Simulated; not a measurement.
# TaCo (Pm-3m): a series of runs

Runs on TaCo. Level: PBEsol. Tasks: relaxation of cell and atoms.

Program: an electronic-structure code. These are calculated values, not measurements. Logs are shortened: lines on timing, memory, paths and dates and some standing lists are left out, and cuts for length are marked.

### Step 1. The crystal as given

The structure is cubic, space group Pm-3m (No. 221). Conventional cell: a = 3.068 Å, b = 3.068 Å, c = 3.068 Å, α = 90.00°, β = 90.00°, γ = 90.00°. Around Ta (site symmetry m-3m) lie 8 Co at 2.66 Å. Around Co (site symmetry m-3m) lie 8 Ta at 2.66 Å.

The cell comes from a database or a generator and needn't be the stable form of this composition.

### Step 2. Relaxation of cell and atoms, PBEsol, collinear spin, ferromagnetic start, target pressure 20 GPa, at which the enthalpy is minimised

Contents of input.yaml:

```yaml
crystal:
  lattice:
    - [3.068399, 0.0, 0.0]
    - [0.0, 3.068399, 0.0]
    - [0.0, 0.0, 3.068399]
  atoms:
    - { symbol: Ta, position: [0.0, 0.0, 0.0] }
    - { symbol: Co, position: [0.5, 0.5, 0.5], spin: 2.0 }
kpoints:
  mp_grid: { grid: [9, 9, 9] }
scf:
  occupations: { method: fermi_dirac, width: 0.05 }
hamiltonian:
  xc: pbesol
  pseudopotentials: { kind: all_electron, lapw: { basis_error: 0.001 } }
magnetization:
  spin_polarized: true
output:
  forces: true
  stress: true
relax:
  f_tol: 0.01
  max_steps: 60
  cell: { p_target: 20 }
```

Potentials or basis: all-electron LAPW, scalar-relativistic.

Started as:

```bash
> dft run input.yaml --threads 2 --pin off --max-ram 6144MiB --backend cpu --events-out ev --progress --plain --runs-dir out
```

The log of the run:

```text
Warning: RAYON_NUM_THREADS=2 ignored (pool sized by the plan → 2); use --threads N
The last accepted step is kept in <dir> (removed where the run ends without a failure and the disk answers)
LAPW: plane waves up to 9.045 Å⁻¹, error target 1.0e-3 eV per atom; small_component_spin mean_spin; Co in spheres of 1.239 Å, 17 of its electrons in bands, Dirac shells []; Ta in spheres of 1.339 Å, 43 of its electrons in bands, Dirac shells [] (how accurate: hamiltonian.pseudopotentials.lapw.basis_error, Limitations)
Engine: dft, x86_64-unknown-linux-gnu
Pseudopotentials: kind: all_electron
Pseudopotential: Ta, LAPW, valence charge 43, lapw/all_electron/scalar/gaussian/Ta, Koelling and Harmon's equation, gaussian nucleus
Pseudopotential: Co, LAPW, valence charge 17, lapw/all_electron/scalar/gaussian/Co, Koelling and Harmon's equation, gaussian nucleus
Functional definition: PBEsol
  exchange = pbesol_x
  correlation = pbesol_c
Crystal: 2 atoms, lattice volume = 28.889 Å³
Basis set: ecut = 311.69914730831346 eV, 365 PW (Γ), exchange–correlation at level 2
Bands: 38, of which v1, the nominal top of the filled ones, is band 30 counted from 1 (29 counted from 0)
Symmetry: 48 space group operations
Space group: Pm-3m (ITA 221), of the structure as read, at distance tolerance 3.1e-5 Å
Magnetic group: BNS 221.92 (UNI 1594), of the structure as read, at distance tolerance 3.1e-5 Å
k-points: 35 of 729
Non-local potential: Ta, projectors of the file, none
Non-local potential: Co, projectors of the file, none
Initial density: superposition of atomic densities (chi_scale 0.1, normalization cell)
Starting moments: Σ|m| = 2 μB on 1 of 2 sites
Initial wavefunctions: plane waves of lowest kinetic energy (no species holds an atomic orbital)
Functional: x = pbesol(κ = 0.804, μ = 0.12345679012345678), c = pbesol(β = 0.046)
iter 1 solved again at ethr=2.34e-3 eV; its pass at ethr=1.00e-1 eV (dr2=1.40e0 eV) is discarded
SCF iter   1: F=—  HF=-462328.434971 eV  |F-HF|=—  |Δ(HF+E_count)|=         —  Δρ=3.84e-2 (↑1.95e-2 ↓3.84e-2)  dr2=1.40e0  dr2_m=6.05e-2  M=1.569 μB ∫|m|=1.581 μB  β_m=0.30  ethr=2.34e-3  ⟨swp⟩=2.0  Hψ=16212  notcnv=0
Mixer restart at iter 1: flushing history
preconditioner: auto → Kerker (q_TF=auto, 3.082 Å⁻¹)  [metal: Δε(μ)=0.005 eV  Ē_g=20.816 eV  σ=0.050 eV  W_gap=0.03  n_scr=18 (ndim 8)  ℏωp=40.3 eV  f_vac=0.000  D(μ)=3.19/eV (n_scr^D=32)]
spin=Collinear: Kerker preconditioning applied to the charge; magnetization (m = ρ↑ − ρ↓) channel mixes plain (no charge-response kernel on spin).
SCF iter   2: F=—  HF=-462328.119701 eV  |F-HF|=—  |Δ(HF+E_count)|=   3.15e-1  Δρ=2.24e-2 (↑1.12e-2 ↓2.24e-2)  dr2=4.05e-1  dr2_m=2.51e-2  M=1.661 μB ∫|m|=1.675 μB  β_m=0.40  ethr=2.34e-3  ⟨swp⟩=2.0  Hψ=7982  notcnv=0
SCF iter   3: F=—  HF=-462328.043481 eV  |F-HF|=—  |Δ(HF+E_count)|=   7.62e-2  Δρ=1.78e-2 (↑7.24e-3 ↓1.78e-2)  dr2=3.14e-1  dr2_m=1.20e-2  M=1.640 μB ∫|m|=1.655 μB  β_m=0.40  ethr=6.75e-4  ⟨swp⟩=2.0  Hψ=8108  notcnv=0
iter 4 solved again at ethr=4.68e-5 eV; its pass at ethr=5.23e-4 eV (dr2=2.81e-2 eV) is discarded
[... 99 lines left out ...]
iter 1 solved again at ethr=1.00e-12 eV; its pass at ethr=1.00e-1 eV (dr2=7.26e-11 eV) is discarded
SCF iter   1: F=—  HF=-462327.883629 eV  |F-HF|=—  |Δ(HF+E_count)|=         —  Δρ=4.35e-7 (↑2.93e-7 ↓4.35e-7)  dr2=7.29e-11  dr2_m=7.65e-12  M=0.000 μB ∫|m|=0.000 μB  β_m=0.65  ethr=1.03e-11 (applied; sched 1.00e-12)  ⟨swp⟩=3.1  Hψ=12927  notcnv=0  trunc=3  reapply=2
SCF iter   2: F=—  HF=-462327.883629 eV  |F-HF|=—  |Δ(HF+E_count)|=  6.40e-10  Δρ=2.55e-7 (↑1.36e-7 ↓2.55e-7)  dr2=3.37e-11  dr2_m=2.77e-12  M=0.000 μB ∫|m|=0.000 μB  β_m=0.65  ethr=9.16e-12 (applied; sched 1.00e-12)  ⟨swp⟩=2.0  Hψ=7668  notcnv=0
SCF iter   3: F=-462327.883629 eV  HF=-462327.883629 eV  |F-HF|=4.66e-10  |Δ(HF+E_count)|=   1.16e-9  Δρ=1.45e-7 (↑7.15e-8 ↓1.45e-7)  dr2=1.20e-11  dr2_m=1.07e-12  M=0.000 μB ∫|m|=0.000 μB  ethr=9.16e-12 (applied; sched 1.00e-12)  ⟨swp⟩=2.0  Hψ=7668  notcnv=0
the starting moments were not kept: the SCF closed with an absolute magnetisation of 2.4e-4 μB, where they sum to 2 μB in size (1 site). That is at most 0.1 of that sum. Measured as dr2_m measures the in/out step, that magnetisation stands 1.1e-8 eV from none, at or under the dr2_threshold of 1.0e-7 eV: it is no larger than a step whose dr2_m would equal this threshold.
SCF 6 converged in 3 iterations: F = -462327.883629 eV  dr2 = 1.20e-11
relax step   6: F+E_penalty+E_count = -462327.88362883 eV  Δ(F+E_penalty+E_count) = +3.847e-7 eV  max|allowed force component| = 9.861e-31 eV/Å  Δτ_max = 0.0000 Å  P = +20.001 GPa  Ω = 25.714 Å³  stress off target by 1.26e-3 GPa  SCF on the basis re-selected at this cell (its energy is not comparable with the rows above)  (3 SCF iters)
basis re-selected at this cell: Δ(F+E_penalty+E_count) = +3.847e-7 eV, ΔP = +0.000 GPa vs the last step (what re-selecting the basis moved, after the strain that the cell walked since its last selection, with what the two solves' SCF thresholds leave and, on support functions, any second-order correction that the steps lacked; it is no measure of the basis error at this ecutwfc). This SCF's stress stands 1.26e-3 GPa from its target on what of the cell is left free (relax.cell.stress_tol is 5.00e-2 GPa) and its largest allowed force component is 9.86e-31 eV/Å (relax.f_tol is 1.00e-2 eV/Å): within both
SCF converged after 3 iterations
Magnetization: 0.0002 μB (30.0001 up, 29.9999 down)
Absolute magnetization: 0.0002 μB (∫|ρ↑−ρ↓|)
Spin contamination: 0.0000 ħ² per cell (⟨S²⟩ above its minimum at these occupations)
Per-site moments (μB) at R_I (Å): [(4.223064763664297e-5, 1.287999630128771), (0.0001875640792849964, 1.1914800551235127)]
Free energy (F): -462327.883629 eV
Harris-Foulkes:  -462327.883629 eV  (|F-HF|=4.66e-10)
Internal energy: -462327.857788 eV  (E = F + TS)
E sigma→0 (E₀):  -462327.870708 eV
Entropy (-TS):   -0.025841 eV (-12.921 meV/atom)
Fermi energy:    26.305269 eV
--- Per-component energies (eV) ---
  E_band       = -4155.383191
  E_kinetic    = 512207.110965
  E_xc         = -10089.971242
  E_electrostatic = -964444.997511  (all electrons and nuclei)
  E_smearing   = -0.025841  (= −TS)
  E_closure    = 0.000000  (closes the sum)
  E_atoms      = -462308.348871  (free atoms, spherical and without spin; not in F)
  Σ components = -462327.883629   (vs F -462327.883629, Δ=0.00e0)
  Basis errors (estimates in eV, not in F): energy 3.0e-4 per atom: plane waves 2.9e-4 (1.6e-4 summed), levels above the bands 3.2e-117, relativity 4.9e-8, radial functions 1.0e-5, core shells 3.6e-7; eigenvalues (radial functions only) 1.2e-6; not estimated: angular momenta, meshes, grids; target (lapw.basis_error) 1.0e-3; muffin-tin radii Co 1.191 Å, Ta 1.288 Å
--- Forces (eV/Å), atoms counted from 1 ---
  atom   1  Ta     0.00000000    -0.00000000     0.00000000
  atom   2  Co     0.00000000     0.00000000     0.00000000
  max |Σ_I F_I| component: 2.89e-30 eV/Å
--- Stress (GPa, compression-positive) ---
       20.001263       0.000000      -0.000000
        0.000000      20.001263       0.000000
       -0.000000       0.000000      20.001263
  P = ⅓ Tr σ = 20.0013 GPa (200.013 kbar)
--- Relaxed structure (5 steps of the walk, 5 accepted, 1 SCFs on fresh bases) ---
  F+E_penalty+E_count = -462327.88362883 eV   max|allowed force component| = 9.861e-31 eV/Å   (the final SCF, on the basis selected at the relaxed cell)
  cell:  # Å, volume = 25.7143 Å³
    - [2.9516047114681405, 1.0692923545399965e-33, -1.316052128664611e-33]
    - [5.557110360367336e-34, 2.9516047114681405, 0.0]
    - [-1.5728427879162425e-33, 0.0, 2.95160471146814]
  atoms:
    - { symbol: Ta, position: [3.3998578842248e-34, 1.5691651773344023e-35, 1.5691651773345138e-35] }
    - { symbol: Co, position: [0.5, 0.5, 0.5] }
```

It took 34 s on 2 threads of AMD EPYC 9R45 (Zen 5), shared host; peak memory 0.55 GiB.

Results:

```
Free energy                                            : -462327.8836 eV
Relaxed volume                                         : 12.86 Å³/atom
Relaxed cell                                           : a = 2.952 Å, b = 2.952 Å, c = 2.952 Å, α = 90.00°, β = 90.00°, γ = 90.00°
Space group after relaxing (to 0.05 Å)                 : Pm-3m (No. 221)
Energy change on relaxing (the enthalpy is what falls) : +59.3 meV/atom
Ionic steps                                            : 6
Pressure after relaxing                                : 20.0 GPa
Net moment                                             : 0.00 μB per cell
Absolute moment                                        : 0.00 μB per cell
```

Step by step:
```tsv
step	energy change (eV)	largest force (eV/Å)	volume (Å³)
1	0.0000	0.0000	28.89
2	0.2542	0.0000	24.87
3	0.0876	0.0000	25.99
4	0.1196	0.0000	25.71
5	0.1186	0.0000	25.71
6	0.1186	0.0000	25.71
```

Final structure:
```xyz
2
Lattice="2.9516 0.0000 0.0000 0.0000 2.9516 0.0000 0.0000 0.0000 2.9516" Properties=species:S:1:pos:R:3 pbc="T T T"
Ta    0.0000    0.0000    0.0000
Co    1.4758    1.4758    1.4758
```

Caveat: the starting moments collapsed, and a magnetic state may lie lower; the starting moments weren't kept. The run has no spin-orbit coupling, so splittings on Ta are missing.

### Step 3. Relaxation of cell and atoms, PBEsol, collinear spin, ferromagnetic start, target pressure 30 GPa, at which the enthalpy is minimised

Edit input.yaml of step 2 so:

```diff
@@ -23,2 +23,2 @@
   max_steps: 60
-  cell: { p_target: 20 }
+  cell: { p_target: 30 }
```

Potentials or basis: all-electron LAPW, scalar-relativistic.

Started as:

```bash
> dft run input.yaml --threads 2 --pin off --max-ram 6144MiB --backend cpu --events-out ev --progress --plain --runs-dir out
```

The log of the run:

```text
Warning: RAYON_NUM_THREADS=2 ignored (pool sized by the plan → 2); use --threads N
The last accepted step is kept in <dir> (removed where the run ends without a failure and the disk answers)
LAPW: plane waves up to 9.045 Å⁻¹, error target 1.0e-3 eV per atom; small_component_spin mean_spin; Co in spheres of 1.239 Å, 17 of its electrons in bands, Dirac shells []; Ta in spheres of 1.339 Å, 43 of its electrons in bands, Dirac shells [] (how accurate: hamiltonian.pseudopotentials.lapw.basis_error, Limitations)
Engine: dft, x86_64-unknown-linux-gnu
Pseudopotentials: kind: all_electron
Pseudopotential: Ta, LAPW, valence charge 43, lapw/all_electron/scalar/gaussian/Ta, Koelling and Harmon's equation, gaussian nucleus
Pseudopotential: Co, LAPW, valence charge 17, lapw/all_electron/scalar/gaussian/Co, Koelling and Harmon's equation, gaussian nucleus
Functional definition: PBEsol
  exchange = pbesol_x
  correlation = pbesol_c
Crystal: 2 atoms, lattice volume = 28.889 Å³
Basis set: ecut = 311.69914730831346 eV, 365 PW (Γ), exchange–correlation at level 2
Bands: 38, of which v1, the nominal top of the filled ones, is band 30 counted from 1 (29 counted from 0)
Symmetry: 48 space group operations
Space group: Pm-3m (ITA 221), of the structure as read, at distance tolerance 3.1e-5 Å
Magnetic group: BNS 221.92 (UNI 1594), of the structure as read, at distance tolerance 3.1e-5 Å
k-points: 35 of 729
Non-local potential: Ta, projectors of the file, none
Non-local potential: Co, projectors of the file, none
Initial density: superposition of atomic densities (chi_scale 0.1, normalization cell)
Starting moments: Σ|m| = 2 μB on 1 of 2 sites
Initial wavefunctions: plane waves of lowest kinetic energy (no species holds an atomic orbital)
Functional: x = pbesol(κ = 0.804, μ = 0.12345679012345678), c = pbesol(β = 0.046)
iter 1 solved again at ethr=2.34e-3 eV; its pass at ethr=1.00e-1 eV (dr2=1.40e0 eV) is discarded
SCF iter   1: F=—  HF=-462328.434971 eV  |F-HF|=—  |Δ(HF+E_count)|=         —  Δρ=3.84e-2 (↑1.95e-2 ↓3.84e-2)  dr2=1.40e0  dr2_m=6.05e-2  M=1.569 μB ∫|m|=1.581 μB  β_m=0.30  ethr=2.34e-3  ⟨swp⟩=2.0  Hψ=16212  notcnv=0
Mixer restart at iter 1: flushing history
preconditioner: auto → Kerker (q_TF=auto, 3.082 Å⁻¹)  [metal: Δε(μ)=0.005 eV  Ē_g=20.816 eV  σ=0.050 eV  W_gap=0.03  n_scr=18 (ndim 8)  ℏωp=40.3 eV  f_vac=0.000  D(μ)=3.19/eV (n_scr^D=32)]
spin=Collinear: Kerker preconditioning applied to the charge; magnetization (m = ρ↑ − ρ↓) channel mixes plain (no charge-response kernel on spin).
[... 88 lines left out ...]
SCF iter   3: F=-462327.768674 eV  HF=-462327.768674 eV  |F-HF|=3.49e-10  |Δ(HF+E_count)|=  1.16e-10  Δρ=3.35e-7 (↑3.16e-7 ↓3.35e-7)  dr2=1.09e-10  dr2_m=7.82e-14  M=0.000 μB ∫|m|=0.000 μB  ethr=9.14e-12 (applied; sched 1.00e-12)  ⟨swp⟩=2.0  Hψ=7668  notcnv=0
the starting moments were not kept: the SCF closed with an absolute magnetisation of 1.7e-4 μB, where they sum to 2 μB in size (1 site). That is at most 0.1 of that sum. Measured as dr2_m measures the in/out step, that magnetisation stands 5.6e-9 eV from none, at or under the dr2_threshold of 1.0e-7 eV: it is no larger than a step whose dr2_m would equal this threshold.
SCF 5 converged in 3 iterations: F = -462327.768674 eV  dr2 = 1.09e-10
relax step   5: F+E_penalty+E_count = -462327.76867411 eV  Δ(F+E_penalty+E_count) = +2.850e-7 eV  max|allowed force component| = 1.775e-30 eV/Å  Δτ_max = 0.0000 Å  P = +29.997 GPa  Ω = 24.974 Å³  stress off target by 3.00e-3 GPa  SCF on the basis re-selected at this cell (its energy is not comparable with the rows above)  (3 SCF iters)
basis re-selected at this cell: Δ(F+E_penalty+E_count) = +2.850e-7 eV, ΔP = +0.000 GPa vs the last step (what re-selecting the basis moved, after the strain that the cell walked since its last selection, with what the two solves' SCF thresholds leave and, on support functions, any second-order correction that the steps lacked; it is no measure of the basis error at this ecutwfc). This SCF's stress stands 3.00e-3 GPa from its target on what of the cell is left free (relax.cell.stress_tol is 5.00e-2 GPa) and its largest allowed force component is 1.77e-30 eV/Å (relax.f_tol is 1.00e-2 eV/Å): within both
SCF converged after 3 iterations
Magnetization: 0.0002 μB (30.0001 up, 29.9999 down)
Absolute magnetization: 0.0002 μB (∫|ρ↑−ρ↓|)
Spin contamination: 0.0000 ħ² per cell (⟨S²⟩ above its minimum at these occupations)
Per-site moments (μB) at R_I (Å): [(3.234366174353909e-5, 1.275521757001586), (0.00012907548105012268, 1.1799372436089504)]
Free energy (F): -462327.768674 eV
Harris-Foulkes:  -462327.768674 eV  (|F-HF|=3.49e-10)
Internal energy: -462327.742830 eV  (E = F + TS)
E sigma→0 (E₀):  -462327.755752 eV
Entropy (-TS):   -0.025844 eV (-12.922 meV/atom)
Fermi energy:    27.169857 eV
--- Per-component energies (eV) ---
  E_band       = -4102.430744
  E_kinetic    = 512211.419105
  E_xc         = -10090.975743
  E_electrostatic = -964448.186193  (all electrons and nuclei)
  E_smearing   = -0.025844  (= −TS)
  E_closure    = 0.000000  (closes the sum)
  E_atoms      = -462308.348871  (free atoms, spherical and without spin; not in F)
  Σ components = -462327.768674   (vs F -462327.768674, Δ=0.00e0)
  Basis errors (estimates in eV, not in F): energy 3.1e-4 per atom: plane waves 3.0e-4 (1.6e-4 summed), levels above the bands 3.3e-121, relativity 4.8e-8, radial functions 9.3e-6, core shells 4.8e-7; eigenvalues (radial functions only) 1.3e-6; not estimated: angular momenta, meshes, grids; target (lapw.basis_error) 1.0e-3; muffin-tin radii Co 1.180 Å, Ta 1.276 Å
--- Forces (eV/Å), atoms counted from 1 ---
  atom   1  Ta    -0.00000000    -0.00000000     0.00000000
  atom   2  Co     0.00000000     0.00000000     0.00000000
  max |Σ_I F_I| component: 2.24e-30 eV/Å
--- Stress (GPa, compression-positive) ---
       29.997000       0.000000       0.000000
        0.000000      29.997000      -0.000000
        0.000000      -0.000000      29.997000
  P = ⅓ Tr σ = 29.9970 GPa (299.970 kbar)
--- Relaxed structure (4 steps of the walk, 4 accepted, 1 SCFs on fresh bases) ---
  F+E_penalty+E_count = -462327.76867411 eV   max|allowed force component| = 1.775e-30 eV/Å   (the final SCF, on the basis selected at the relaxed cell)
  cell:  # Å, volume = 24.9742 Å³
    - [2.9230101775491995, -2.848771376072786e-34, 1.023150282955719e-33]
    - [-2.848771376072786e-34, 2.9230101775491995, 0.0]
    - [1.023150282955719e-33, 2.5679065925163143e-34, 2.9230101775491995]
  atoms:
    - { symbol: Ta, position: [-5.20314161715954e-48, 5.23055059111569e-36, 5.23055059111569e-36] }
    - { symbol: Co, position: [0.5, 0.5, 0.5] }
```

Wall time 28 s (2 threads of AMD EPYC 9R45 (Zen 5), shared host); peak memory 0.57 GiB.

Results:

* Free energy: -462327.7687 eV
* Relaxed volume: 12.49 Å³/atom
* Relaxed cell: a = 2.923 Å, b = 2.923 Å, c = 2.923 Å, α = 90.00°, β = 90.00°, γ = 90.00°
* Space group after relaxing (to 0.05 Å): Pm-3m (No. 221)
* Energy change on relaxing (the enthalpy is what falls): +116.8 meV/atom
* Ionic steps: 5
* Pressure after relaxing: 30.0 GPa
* Net moment: 0.00 μB per cell
* Absolute moment: 0.00 μB per cell

The path:
| step | energy change (eV) | largest force (eV/Å) | volume (Å³) |
| --- | --- | --- | --- |
| 1 | 0.0000 | 0.0000 | 28.89 |
| 2 | 0.2542 | 0.0000 | 24.87 |
| 3 | 0.2265 | 0.0000 | 25.01 |
| 4 | 0.2336 | 0.0000 | 24.97 |
| 5 | 0.2336 | 0.0000 | 24.97 |

Final structure:
```xyz
2
Lattice="2.9230 0.0000 0.0000 0.0000 2.9230 0.0000 0.0000 0.0000 2.9230" Properties=species:S:1:pos:R:3 pbc="T T T"
Ta    0.0000    0.0000    0.0000
Co    1.4615    1.4615    1.4615
```

Caveat: the starting moments collapsed, and a magnetic state may lie lower; the starting moments weren't kept. Spin-orbit coupling is left out, which matters for the levels of Ta.
